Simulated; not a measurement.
# TlMo4F: what a guessed cell relaxes into, part 4 of 4

Aim: relax a trial structure of TlMo4F and see where it ends.

DFT PBE, scalar-relativistic, plane waves, PAW. The steps go on from the part before.

### Step 5. Changed: ecutwfc 550 eV, dispersion d3bj

The input, input.yaml:

```yaml
crystal:
  lattice:
    - [0.0, 3.7627507866, 3.7627507866]
    - [3.7627507866, 0.0, 3.7627507866]
    - [3.7627507866, 3.7627507866, 0.0]
  atoms:
    - { symbol: Tl, position: [0.25, 0.25, 0.25] }
    - { symbol: Mo, position: [0.3966618982, 0.8677793673, 0.8677793673] }
    - { symbol: Mo, position: [0.8677793673, 0.8677793673, 0.8677793673] }
    - { symbol: Mo, position: [0.8677793673, 0.3966618982, 0.8677793673] }
    - { symbol: Mo, position: [0.8677793673, 0.8677793673, 0.3966618982] }
    - { symbol: F, position: [0.5, 0.5, 0.5] }
basis:
  ecutwfc: "550 eV"
kpoints:
  mp_grid: { grid: [10, 10, 10] }
hamiltonian:
  xc: pbe
  dispersion: d3bj
scf:
  occupations: { method: gaussian, width: 0.1 }
output:
  forces: true
  eigenvalues: true
  stress: true
```

Launch:

```console
$ dft run input.yaml --threads 1 --pin off --max-ram 2560MiB --backend cpu --events-out ev --progress --plain --runs-dir out
```

What it wrote, shortened:

```text
Warning: RAYON_NUM_THREADS=1 ignored (pool sized by the plan → 1); use --threads N
[...]
Pseudopotentials: kind: paw
Pseudopotential: Tl, paw, valence charge 13, recommended cutoff 420 eV (normal), Tl.paw
Pseudopotential: Mo, paw, valence charge 14, recommended cutoff 420 eV (normal), Mo.paw
Pseudopotential: F, paw, valence charge 7, recommended cutoff 420 eV (normal), F.paw
Functional definition: PBE
[...]
Crystal: 6 atoms, lattice volume = 106.548 Å³
[...]
  atom   3  Mo    -0.00592846    -0.00592846    -0.00592846
  atom   4  Mo     0.00592846    -0.00592846     0.00592846
  atom   5  Mo     0.00592846     0.00592846    -0.00592846
  atom   6  F     -0.00000000     0.00000000    -0.00000000
[...]
--- Stress (GPa, compression-positive) ---
       -4.170197       0.000000       0.000000
        0.000000      -4.170197      -0.000000
        0.000000      -0.000000      -4.170197
  P = ⅓ Tr σ = -4.1702 GPa (-41.702 kbar)
--- Band table (eV; the first three rows and the last of 47) ---
[...]
```

Run time: 43 s. Hardware: 1 thread of Arm Neoverse N1, shared host; peak memory 0.53 GiB.

```csv
run,ending,energy change,pressure (GPa),gap (eV),force (eV/Å),cycles,time
step 4,converged,0,0.0,0.00,0.01,-,2.8 min
variant,converged,-463.9 meV/atom (dispersion and other settings together),-4.2,0.00,0.01,8,43 s
```

Changing the cutoff and dispersion term moves the energy by -463.9 meV/atom, and the pressure goes from 0.0 to -4.2 GPa.

### Step 6. Results

What follows sums up all 4 parts. Changes of volume or cell count from the first structure of part 1.

```
                                                              quantity                                                                      value
                                symmetry at the end (tolerance 0.05 Å)                                                space group F-43m (No. 216)
                                                     conventional cell  a = 7.526 Å, b = 7.526 Å, c = 7.526 Å, α = 90.00°, β = 90.00°, γ = 90.00°
                                                                volume                                                              17.76 Å³/atom
energy over the elements (uncorrected; H, N, O, F and Cl as molecules)                                                              +0.65 eV/atom
                                                       gap on the mesh                                                               none (metal)
```

What this shows: The space group F-43m (No. 216) is kept, and the volume per atom shrinks by 13.4 % from the first guess. With a positive formation energy it can't be a ground state. No finished test with a distortion of lower symmetry is shown, so the end may be a saddle point. Spin-orbit coupling is left out for Tl. A spin-polarised run here lost its starting moments, which speaks against magnetism, though one start doesn't rule it out. Other magnetic orders were not searched.
